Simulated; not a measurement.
# C2H10GaNO: reading failed and doubtful runs

3 inputs were typed for C2H10GaNO. Each is run as it stands; the log then has to tell whether the result can be used.

Computed with an electronic-structure code, Gaussian basis. Level: the settings change from run to run.

### Step 1. The relaxed structure

The geometry comes from an earlier relaxation with PBE0-D4 in a triple-zeta def2 set; it is a stationary point, not always the lowest conformer.

SMILES `[CH3][Ga-]([CH3])([NH3+])[OH]`, 15 atoms, charge 0, spin multiplicity 1.

Atoms are counted from 1 here; the program's logs count them from 0.

Bond lengths: C1–Ga2 1.977 Å, C1–H6 1.093 Å, C1–H7 1.093 Å, C1–H8 1.094 Å, Ga2–C3 1.983 Å, Ga2–N4 2.159 Å, Ga2–O5 1.848 Å, C3–H9 1.094 Å, C3–H10 1.093 Å, C3–H11 1.094 Å, N4–H12 1.013 Å, N4–H13 1.017 Å, N4–H14 1.013 Å, O5–H15 0.957 Å. Angles: Ga2–C1–H6 110.7°, Ga2–C1–H7 110.8°, Ga2–C1–H8 112.1°, H6–C1–H7 107.3°, H6–C1–H8 107.3°, H7–C1–H8 108.5°, C1–Ga2–C3 125.3°, C1–Ga2–N4 101.7°, C1–Ga2–O5 113.1°, C3–Ga2–N4 104.2°, C3–Ga2–O5 115.3°, N4–Ga2–O5 87.6°, Ga2–C3–H9 111.7°, Ga2–C3–H10 110.8°, Ga2–C3–H11 111.6°, H9–C3–H10 107.4°, H9–C3–H11 108.1°, H10–C3–H11 107.1° and more.

### Step 2. Input 1

The input, in.yaml:

```yaml
crystal:
  periodic: [false, false, false]
  atoms:
    - {symbol: C, position_ang: [-1.897859, 0.481735, 0.087672]}
    - {symbol: Ga, position_ang: [0.152018, 0.350545, 0.135708]}
    - {symbol: C, position_ang: [1.026156, -0.233502, 1.673347]}
    - {symbol: N, position_ang: [0.270086, -1.207282, -1.377577]}
    - {symbol: O, position_ang: [1.130212, 1.479922, -1.133720]}
    - {symbol: H, position_ang: [-2.319255, 1.235054, 0.677451]}
    - {symbol: H, position_ang: [-2.155577, 0.819669, -1.029439]}
    - {symbol: H, position_ang: [-2.426004, -0.267947, 0.350548]}
    - {symbol: H, position_ang: [1.946194, -0.509927, 1.296828]}
    - {symbol: H, position_ang: [1.006749, 0.627823, 2.284775]}
    - {symbol: H, position_ang: [0.518732, -1.095800, 2.121159]}
    - {symbol: H, position_ang: [0.948711, -1.926724, -0.977920]}
    - {symbol: H, position_ang: [0.848398, -0.609017, -1.983610]}
    - {symbol: H, position_ang: [-0.411621, -1.562940, -1.745975]}
    - {symbol: H, position_ang: [1.797747, 1.938034, -0.416280]}
basis:
  gaussian: {orbitals: pcseg-2}
hamiltonian: {xc: {name: PBE-QIDH}}
scf: {lower_state_search: full}
relax: {f_tol: 0.001, max_steps: 3}
output: {forces: true}
```

Launch:

```console
$ dft run in.yaml --threads 4 --pin off --events-out ev --progress --plain --max-ram 11315MiB
```

Log:

```text
Functional definition: PBE-QIDH
  name "PBE-QIDH"
  cite "Brémond, Sancho-García, Pérez-Jiménez & Adamo, J. Chem. Phys. 141, 031101 (2014) doi:10.1063/1.4890314"
  cite "Perdew, Burke & Ernzerhof, Phys. Rev. Lett. 77, 3865 (1996) doi:10.1103/PhysRevLett.77.3865"
  parameter a = 3^(-1/3)
  parameter c = 1/3
  exchange = (1 - a)*pbe_x + a*exact_x
  correlation = (1 - c)*pbe_c + c*(mp2_os + mp2_ss)
1939 factors; integrals over basis functions are off by at most 3.6e-4 eV
mean field evaluation 1: about -58109.1896 eV, gradient 7.4e1 eV
mean field evaluation 2: about -58109.3936 eV, gradient 7.4e1 eV
mean field evaluation 4: about -58119.8123 eV, gradient 1.1e1 eV
mean field evaluation 8: about -58120.0516 eV, gradient 5.8e-1 eV
mean field evaluation 16: about -58120.0523 eV, gradient 2.0e-4 eV
mean field -58120.05227485 eV, -2135.8725259145 hartree, gradient 6.3e-6 eV, S^2 0.000000; 0 other end points of the search recorded, 0 dependent functions left out
13 core orbitals not correlated: weight in the atoms' cores, before any rotation towards them, 1.000 or more for the frozen orbitals, at most 0.000 for the correlated occupied ones
reference -58120.05229270 eV, -2135.8725265704 hartree; 21, 21 occupied and 269, 269 virtual orbitals, 1939 factors
second order -31.08904658 eV of doubles, -0.00000000 eV of singles
the calculation of the forces begins
relax step   1: F+E_penalty+E_count = -58130.41529038 eV  Δ(F+E_penalty+E_count) = +0.000e0 eV  max|allowed force component| = 1.230e1 eV/Å  Δτ_max = 0.0000 Å  (44 SCF iters, accepted)
these checks for a lower state are left out or cut short: starts, cluster_reference, orbital_swaps, neighbouring_geometries, increment
1939 factors; integrals over basis functions are off by at most 4.9e-4 eV
mean field -58122.44526542 eV, -2135.9604666958 hartree, gradient 2.0e-6 eV, S^2 0.000000; 0 other end points of the search recorded, 0 dependent functions left out
13 core orbitals not correlated: weight in the atoms' cores, before any rotation towards them, 1.000 or more for the frozen orbitals, at most 0.000 for the correlated occupied ones
reference -58122.44528362 eV, -2135.9604673647 hartree; 21, 21 occupied and 269, 269 virtual orbitals, 1939 factors
second order -30.90088681 eV of doubles, -0.00000000 eV of singles
the calculation of the forces begins
mean field evaluation 32: about -58122.2002 eV, gradient 1.1e0 eV
relax step   2: F+E_penalty+E_count = -58132.74556102 eV  Δ(F+E_penalty+E_count) = -2.330e0 eV  max|allowed force component| = 1.957e0 eV/Å  Δτ_max = 0.1913 Å  (50 SCF iters, accepted)
these checks for a lower state are left out or cut short: starts, cluster_reference, orbital_swaps, neighbouring_geometries, increment
1939 factors; integrals over basis functions are off by at most 5.4e-4 eV
mean field -58122.69410567 eV, -2135.9696114064 hartree, gradient 2.7e-6 eV, S^2 0.000000; 0 other end points of the search recorded, 0 dependent functions left out
13 core orbitals not correlated: weight in the atoms' cores, before any rotation towards them, 1.000 or more for the frozen orbitals, at most 0.000 for the correlated occupied ones
reference -58122.69412383 eV, -2135.9696120736 hartree; 21, 21 occupied and 269, 269 virtual orbitals, 1939 factors
second order -30.80911833 eV of doubles, -0.00000000 eV of singles
the calculation of the forces begins
relax step   3: F+E_penalty+E_count = -58132.96381178 eV  Δ(F+E_penalty+E_count) = -2.183e-1 eV  max|allowed force component| = 6.526e-1 eV/Å  Δτ_max = 0.1674 Å  (49 SCF iters, accepted)
Error: geometry relaxation did not converge after 3 steps: max|allowed force component| = 6.53e-1 eV/Å (threshold 1.0e-3). Raise `relax.max_steps` over both its present limit and 3, loosen `relax.f_tol`, or start from a geometry closer to equilibrium. Where this run's directory can be resumed (`checkpoint.write`), a resume goes on for up to `relax.max_steps` more
```

Wall time 81 s (4 threads of Intel Xeon Platinum 8259CL at 2.50GHz, shared host); peak memory 1.3 GiB.

**Diagnosis.** It stopped unconverged. The relaxation is allowed too few steps for its threshold. The start was also shaken off the relaxed geometry, so there is far to go. To mend it, raise relax.max_steps.

### Step 3. Input 2

The input, in.yaml:

```yaml
crystal:
  periodic: [false, false, false]
  atoms:
    - {symbol: C, position_ang: [-1.935696, 0.596974, -0.024268]}
    - {symbol: Ga, position_ang: [-0.031226, 0.434500, 0.117619]}
    - {symbol: C, position_ang: [1.056539, -0.152111, 1.735583]}
    - {symbol: N, position_ang: [0.358262, -1.266638, -1.322242]}
    - {symbol: O, position_ang: [0.940815, 1.500521, -1.084072]}
    - {symbol: H, position_ang: [-2.260200, 1.411958, 0.550770]}
    - {symbol: H, position_ang: [-2.299506, 0.809420, -1.050917]}
    - {symbol: H, position_ang: [-2.439066, -0.313990, 0.306263]}
    - {symbol: H, position_ang: [2.036046, -0.400552, 1.477932]}
    - {symbol: H, position_ang: [1.027180, 0.614947, 2.411655]}
    - {symbol: H, position_ang: [0.561079, -1.046252, 2.204883]}
    - {symbol: H, position_ang: [0.985260, -1.926009, -1.033193]}
    - {symbol: H, position_ang: [0.876819, -0.663178, -2.014433]}
    - {symbol: H, position_ang: [-0.428600, -1.644026, -1.755259]}
    - {symbol: H, position_ang: [1.716106, 1.922458, -0.626627]}
basis:
  gaussian: {orbitals: def2-TZVPPP, fitting: {mean_field: cc-pVTZ-jkfit}}
hamiltonian: {xc: {name: rPW86-PBE}, dispersion: d4}
output: {forces: true}
```

The command is unchanged.

Log:

```text
Error: <dir> can't be read: No such file or directory (os error 2)
```

It took 0.05 s on 4 threads of Intel Xeon Platinum 8259CL at 2.50GHz, shared host.

What is wrong: The run ended at the input check. Its message: «<dir> can't be read: No such file or directory (os error 2)» The basis set isn't in the library under that name. The cure: choose a basis that the program's library holds for every element. Its coordinates are also moved off the relaxed structure.

### Step 4. Input 3

The input, in.yaml:

```yaml
crystal:
  periodic: [false, false, false]
  atoms:
    - {symbol: C, position_ang: [-1.172040, 0.418662, -0.013512]}
    - {symbol: Ga, position_ang: [0.006056, 0.232485, 0.065882]}
    - {symbol: C, position_ang: [0.704790, -0.112335, 1.202496]}
    - {symbol: N, position_ang: [0.216190, -0.728979, -0.916656]}
    - {symbol: O, position_ang: [0.649760, 1.048462, -0.637334]}
    - {symbol: H, position_ang: [-1.373135, 1.004798, 0.416260]}
    - {symbol: H, position_ang: [-1.582579, 0.566248, -0.735081]}
    - {symbol: H, position_ang: [-1.739298, -0.205390, 0.193333]}
    - {symbol: H, position_ang: [1.436674, -0.271003, 0.894836]}
    - {symbol: H, position_ang: [0.699958, 0.382162, 1.479443]}
    - {symbol: H, position_ang: [0.336792, -0.625876, 1.310975]}
    - {symbol: H, position_ang: [0.573526, -1.180812, -0.592612]}
    - {symbol: H, position_ang: [0.520340, -0.397260, -1.198162]}
    - {symbol: H, position_ang: [-0.278377, -1.128558, -1.220510]}
    - {symbol: H, position_ang: [1.182269, 1.348218, -0.401495]}
basis:
  gaussian: {orbitals: cc-pVTZ}
hamiltonian: {xc: {name: RPBE}, pseudopotentials: {relativity: none}}
accuracy: high
```

Launched as before.

Log:

```text
Functional definition: RPBE
  name "RPBE"
  cite "Hammer, Hansen & Nørskov, Phys. Rev. B 59, 7413 (1999) doi:10.1103/PhysRevB.59.7413"
  cite "Perdew, Burke & Ernzerhof, Phys. Rev. Lett. 77, 3865 (1996) doi:10.1103/PhysRevLett.77.3865"
  parameter kappa = 0.804
  parameter beta = 0.06672455060314922
  exchange = rpbe_x(kappa = kappa, mu = beta*pi^2/3)
  correlation = pbe_c(beta = beta)
4965 factors; integrals over basis functions are off by at most 4.3e-9 eV
mean field evaluation 1: about -57969.2584 eV, gradient 2.1e2 eV
mean field evaluation 2: about -57756.5235 eV, gradient 3.4e2 eV
mean field evaluation 4: about -58031.5577 eV, gradient 3.9e1 eV
mean field evaluation 8: about -58033.0185 eV, gradient 2.6e-1 eV
mean field evaluation 16: about -58033.0241 eV, gradient 2.4e-4 eV
mean field -58033.02407096 eV, -2132.6742984112 hartree, gradient 4.7e-8 eV, S^2 0.000000; 0 other end points of the search recorded, 0 dependent functions left out
reference -58033.02407514 eV, -2132.6742985648 hartree; 34, 34 occupied and 269, 269 virtual orbitals, 4965 factors
Total energy: -58033.02407514 eV, -2132.6742985648 hartree
```

Wall time 22 s (4 threads of Intel Xeon Platinum 8259CL at 2.50GHz, shared host); peak memory 2.9 GiB.

**Diagnosis.** It ended without an error, which proves nothing about the input. The geometry is squeezed well below its size. The shortest distance is 0.53 Å (N4–H13), against 0.96 Å in the relaxed molecule. Its energy is no property of the relaxed molecule. Fix: use the relaxed coordinates.

### Step 5. How the tries ended

```
input                  level          ended                                                      cause    time
    1       PBE-QIDH/pcseg-2  not converged  the relaxation is allowed too few steps for its threshold    81 s
    2  rPW86-PBE/def2-TZVPPP        refused         the basis set isn't in the library under that name  0.05 s
    3           RPBE/cc-pVTZ      converged               the geometry is squeezed well below its size    22 s
```

**Reading.** 1 not converged, 1 refused, 1 converged. A refusal costs next to no computing time. The dangerous case is the input that converges on a wrong geometry, charge, spin, basis or grid: often only a look at the input shows it.
